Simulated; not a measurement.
**ZnCu: response to strain**

ZnCu is deformed so: zz strain of +2 %. What stress and forces result, by LAPW, PAW and all-electron datasets made for the crystal?

Program: an electronic-structure code. Level of theory: DFT PBEsol, scalar-relativistic. These are calculated values, not measurements.

## Step 1: The starting structure

Symmetry: Pm-3m, No. 221, cubic system. Conventional cell: a = 2.945 Å, b = 2.945 Å, c = 2.945 Å, α = 90.00°, β = 90.00°, γ = 90.00°. Around Zn (site symmetry m-3m) lie 8 Cu at 2.55 Å. Cu (site symmetry m-3m) is surrounded by 8 Zn at 2.55 Å.

Structure file:

```
Zn Cu
1.0
     2.94500    0.00000    0.00000
     0.00000    2.94500    0.00000
     0.00000    0.00000    2.94500
Zn Cu
1 1
Direct
  0.50000 0.50000 0.50000
  0.00000 0.00000 0.00000
```

Atoms are numbered in the order of the input: Zn1, Cu2.

## Step 2: After the deformation

Space group Pm-3m before, P4/mmm after.

## Step 3: Full-potential LAPW

The input, input.yaml:

```yaml
crystal:
  lattice:
    - [2.945, 0.0, 0.0]
    - [0.0, 2.945, 0.0]
    - [0.0, 0.0, 3.0039]
  atoms:
    - { symbol: Zn, position: [0.5, 0.5, 0.5] }
    - { symbol: Cu, position: [0.0, 0.0, 0.0] }
kpoints:
  mp_grid: { grid: [14, 14, 14] }
  band_path:
    path:
      - [0.0, 0.0, 0.0]
      - [0.0, 0.5, 0.0]
      - [0.5, 0.5, 0.0]
      - [0.0, 0.0, 0.0]
      - [0.0, 0.0, 0.5]
      - [0.0, 0.5, 0.5]
      - [0.5, 0.5, 0.5]
      - [0.0, 0.0, 0.5]
      - [0.0, 0.5, 0.0]
    npoints: 5
scf:
  occupations: { method: fermi_dirac, width: 0.05 }
hamiltonian:
  xc: pbesol
  pseudopotentials: { kind: all_electron, lapw: { basis_error: 0.0005 } }
output:
  forces: true
  stress: true
  eigenvalues: true
```

Run with:

```sh
$ dft run input.yaml --threads 1 --pin off --max-ram 3072MiB --backend cpu --events-out ev --progress --plain --runs-dir out
```

Output, cut to the lines that bear on the results:

```text
LAPW: plane waves up to 9.069 Å⁻¹, error target 5.0e-4 eV per atom; small_component_spin mean_spin; Cu in spheres of 1.285 Å, 19 of its electrons in bands, Dirac shells []; Zn in spheres of 1.283 Å, 20 of its electrons in bands, Dirac shells []
[...]
Pseudopotentials: kind: all_electron
Pseudopotential: Zn, LAPW, valence charge 20, Koelling and Harmon's equation, gaussian nucleus
Pseudopotential: Cu, LAPW, valence charge 19, Koelling and Harmon's equation, gaussian nucleus
Functional definition: PBEsol
[...]
Crystal: 2 atoms, lattice volume = 26.053 Å³
Basis set: ecut = 313.3684221764243 eV, 341 PW (Γ), exchange–correlation at level 2
Bands: 24, of which v1, the nominal top of the filled ones, is band 20 counted from 1 (19 counted from 0)
Symmetry: 16 space group operations
Space group: P4/mmm (ITA 123), of the structure as read, at distance tolerance 3.0e-5 Å
k-points: 288 of 2744
[...]
SCF iter   1: F=—  HF=-93834.166597 eV  |F-HF|=—  |Δ(HF+E_count)|=         —  Δρ=4.49e-2  dr2=4.34e-1  ethr=1.11e-3  ⟨swp⟩=2.1  Hψ=43987  notcnv=0
[...]
SCF iter  10: F=-93832.987930 eV  HF=-93832.987930 eV  |F-HF|=8.15e-10  |Δ(HF+E_count)|=   2.54e-8  Δρ=6.64e-7  dr2=1.60e-10  ethr=5.70e-11  ⟨swp⟩=2.0  Hψ=19590  notcnv=0
[...]
NSCF: frozen V_eff on 41 k-points
SCF converged after 10 iterations
Free energy (F): -93832.987930 eV
[...]
E sigma→0 (E₀):  -93832.986090 eV
Entropy (-TS):   -0.003680 eV (-1.840 meV/atom)
Fermi energy:    15.552790 eV
[...]
--- Forces (eV/Å), atoms counted from 1 ---
  atom   1  Zn    -0.00000000     0.00000000     0.00000000
  atom   2  Cu    -0.00000000    -0.00000000     0.00000000
[...]
--- Stress (GPa, compression-positive) ---
       -6.648122       0.000000       0.000000
        0.000000      -6.648122       0.000000
        0.000000       0.000000      -7.255425
  P = ⅓ Tr σ = -6.8506 GPa (-68.506 kbar)
--- Band table (eV; the first three rows and the last of 288) ---
  k-point 0: bands = ["-110.3417", "-97.0671", "-64.6561", "-64.6551", "-64.6551", "-54.5971", "-54.5890", "-54.5890", "5.3193", "7.8247", "7.8338", "8.4934", "8.4934", "8.5184", "12.0482", "12.0747", "12.8849", "12.8849", "12.9069", "21.1860", "21.8645", "21.8645", "26.3678", "26.8427"]
[...]
```

Run time: 94 s. Hardware: 1 thread of Arm Neoverse V1, shared host; peak memory 0.97 GiB.

Result: pressure -6.85 GPa; no gap.

## Step 4: PAW on the default files

The input, input.yaml:

```yaml
crystal:
  lattice:
    - [2.945, 0.0, 0.0]
    - [0.0, 2.945, 0.0]
    - [0.0, 0.0, 3.0039]
  atoms:
    - { symbol: Zn, position: [0.5, 0.5, 0.5] }
    - { symbol: Cu, position: [0.0, 0.0, 0.0] }
kpoints:
  mp_grid: { grid: [14, 14, 14] }
scf:
  occupations: { method: fermi_dirac, width: 0.05 }
hamiltonian:
  xc: pbesol
  pseudopotentials: { kind: paw }
output:
  forces: true
  stress: true
  eigenvalues: true
  efg: { contact_densities: true }
```

Run with:

```sh
$ dft run input.yaml --threads 1 --pin off --max-ram 3072MiB --backend cpu --events-out ev --progress --plain --runs-dir out
```

Output, cut to the lines that bear on the results:

```text
[...]
Pseudopotentials: kind: paw
Pseudopotential: Zn, paw, valence charge 12, recommended cutoff 420 eV (normal)
Pseudopotential: Cu, paw, valence charge 19, recommended cutoff 420 eV (normal)
Functional definition: PBEsol
[...]
Crystal: 2 atoms, lattice volume = 26.053 Å³
Basis set: ecut = 420 eV, 487 PW (Γ), exchange–correlation on 40×40×48 points (8 copies of the dense FFT grid, shifted against one another)
Bands: 20, of which v1, the nominal top of the filled ones, is band 16 counted from 1 (15 counted from 0)
Symmetry: 16 space group operations
Space group: P4/mmm (ITA 123), of the structure as read, at distance tolerance 3.0e-5 Å
k-points: 288 of 2744
[...]
SCF iter   1: F=—  HF=-9869.859569 eV  |F-HF|=—  |Δ(HF+E_count)|=         —  Δρ=1.38e-2  dr2=2.69e-2  ethr=1.77e-3  ⟨swp⟩=5.7  Hψ=24748  notcnv=0
[...]
  atom   1  Zn     0.00000000     0.00000000     0.00000000
  atom   2  Cu    -0.00000000     0.00000000     0.00000000
[...]
--- Stress (GPa, compression-positive) ---
       -6.648697       0.000000       0.000000
        0.000000      -6.648697       0.000000
        0.000000       0.000000      -7.253890
  P = ⅓ Tr σ = -6.8504 GPa (-68.504 kbar)
--- PAW observables at the nuclei: V_zz in 10²¹ V/m², potentials from the cell's mean, atoms counted from 1 ---
  atom   1  Zn V_zz =    +0.151787   η = 0.0000   by run symmetry: allowed
            electrostatic potential = -3948.317180 V   contact ρ = 166276.499560 e/Å³
  atom   2  Cu V_zz =    +0.351370   η = 0.0000   by run symmetry: allowed
            electrostatic potential = -3760.105648 V   contact ρ = 147253.437077 e/Å³
--- Band table (eV; the first three rows and the last of 288) ---
  k-point 0: bands = ["-98.6572", "-56.1842", "-56.1757", "-56.1757", "3.7311", "6.2296", "6.2388", "6.8959", "6.8959", "6.9208", "10.4608", "10.4869", "11.2972", "11.2972", "11.3196", "19.5987", "20.2767", "20.2767", "24.7851", "25.2615"]
[...]
```

Wall time 10 s (1 thread of Arm Neoverse V1, shared host); peak memory 0.45 GiB.

This run gives: pressure -6.85 GPa; no gap; Vzz Zn1 0.15 (η = 0.00), Cu2 0.35 (η = 0.00) (10²¹ V/m²).

## Step 5: All-electron PAW on datasets made for the crystal

Changes to input.yaml since step 4:

```diff
@@ -14,3 +14,3 @@
   xc: pbesol
-  pseudopotentials: { kind: paw }
+  pseudopotentials: { kind: all_electron, datasets: crystal }
 output:
```

Run with:

```sh
$ dft run input.yaml --threads 1 --pin off --max-ram 3072MiB --backend cpu --events-out ev --progress --plain --runs-dir out
```

Output, cut to the lines that bear on the results:

```text
[...]
Pseudopotentials: kind: all_electron
Pseudopotential: Zn, paw, valence charge 20, recommended cutoff 300 eV (normal), Koelling and Harmon's equation, gaussian nucleus
Pseudopotential: Cu, paw, valence charge 11, recommended cutoff 300 eV (normal), Koelling and Harmon's equation, gaussian nucleus
Functional definition: PBEsol
[...]
Crystal: 2 atoms, lattice volume = 26.053 Å³
Basis set: ecut = 300 eV, 305 PW (Γ), exchange–correlation on 36×36×36 points (8 copies of the dense FFT grid, shifted against one another)
Bands: 16, of which v1, the nominal top of the filled ones, is band 12 counted from 1 (11 counted from 0)
Symmetry: 16 space group operations
Space group: P4/mmm (ITA 123), of the structure as read, at distance tolerance 3.0e-5 Å
k-points: 288 of 2744
[...]
  atom   1  Zn     0.00000000    -0.00000000     0.00000000
  atom   2  Cu    -0.00000000    -0.00000000     0.00000000
[...]
--- Stress (GPa, compression-positive) ---
       -6.638559       0.000000       0.000000
        0.000000      -6.638559       0.000000
        0.000000       0.000000      -7.245365
  P = ⅓ Tr σ = -6.8408 GPa (-68.408 kbar)
  It holds what live shells' own plane waves past their cutoff add
--- PAW observables at the nuclei: V_zz in 10²¹ V/m², potentials from the cell's mean, atoms counted from 1 ---
  atom   1  Zn V_zz =    +0.146517   η = 0.0000   by run symmetry: allowed
            electrostatic potential = -3946.760157 V   contact ρ = 166346.401048 e/Å³
  atom   2  Cu V_zz =    +0.354234   η = 0.0000   by run symmetry: allowed
            electrostatic potential = -3758.627168 V   contact ρ = 147323.813380 e/Å³
--- Band table (eV; the first three rows and the last of 288) ---
  k-point 0: bands = ["5.3193", "7.8246", "7.8337", "8.4935", "8.4935", "8.5184", "12.0481", "12.0747", "12.8851", "12.8851", "12.9070", "21.1861", "21.8645", "21.8645"]
[...]
```

It took 36 s on 1 thread of Arm Neoverse V1, shared host; peak memory 0.79 GiB.

Read from it: pressure -6.84 GPa; no gap; Vzz Zn1 0.15 (η = 0.00), Cu2 0.35 (η = 0.00) (10²¹ V/m²).

## Step 6: Stress and forces compared

Stress (GPa, compression positive):

```csv
method,xx,yy,zz,yz,xz,xy
LAPW,-6.65,-6.65,-7.26,0.00,0.00,0.00
PAW,-6.65,-6.65,-7.25,0.00,0.00,0.00
crystal datasets,-6.64,-6.64,-7.25,0.00,0.00,0.00
```

| method | pressure (GPa) | Vzz Zn1 (10²¹ V/m²) | Vzz Cu2 (10²¹ V/m²) | SCF cycles, all passes |
| --- | --- | --- | --- | --- |
| LAPW | -6.85 | – | – | 10 |
| PAW | -6.85 | 0.15 | 0.35 | 6 |
| crystal datasets | -6.84 | 0.15 | 0.35 | 11 |

## Step 7: Results

| quantity | value |
| --- | --- |
| pressure | LAPW -6.85, PAW -6.85, crystal datasets -6.84 GPa |
| largest shear or deviatoric stress (LAPW) | 0.40 GPa |

In words: The largest part of the stress beyond the pressure is 0.40 GPa in size, in the zz component; the atoms are carried along and not relaxed. No run of the undeformed cell stands beside it, so the pressure holds what the given cell had before the change. PAW: stress within 0.01 GPa of LAPW. Crystal datasets: stress within 0.01 GPa of LAPW.
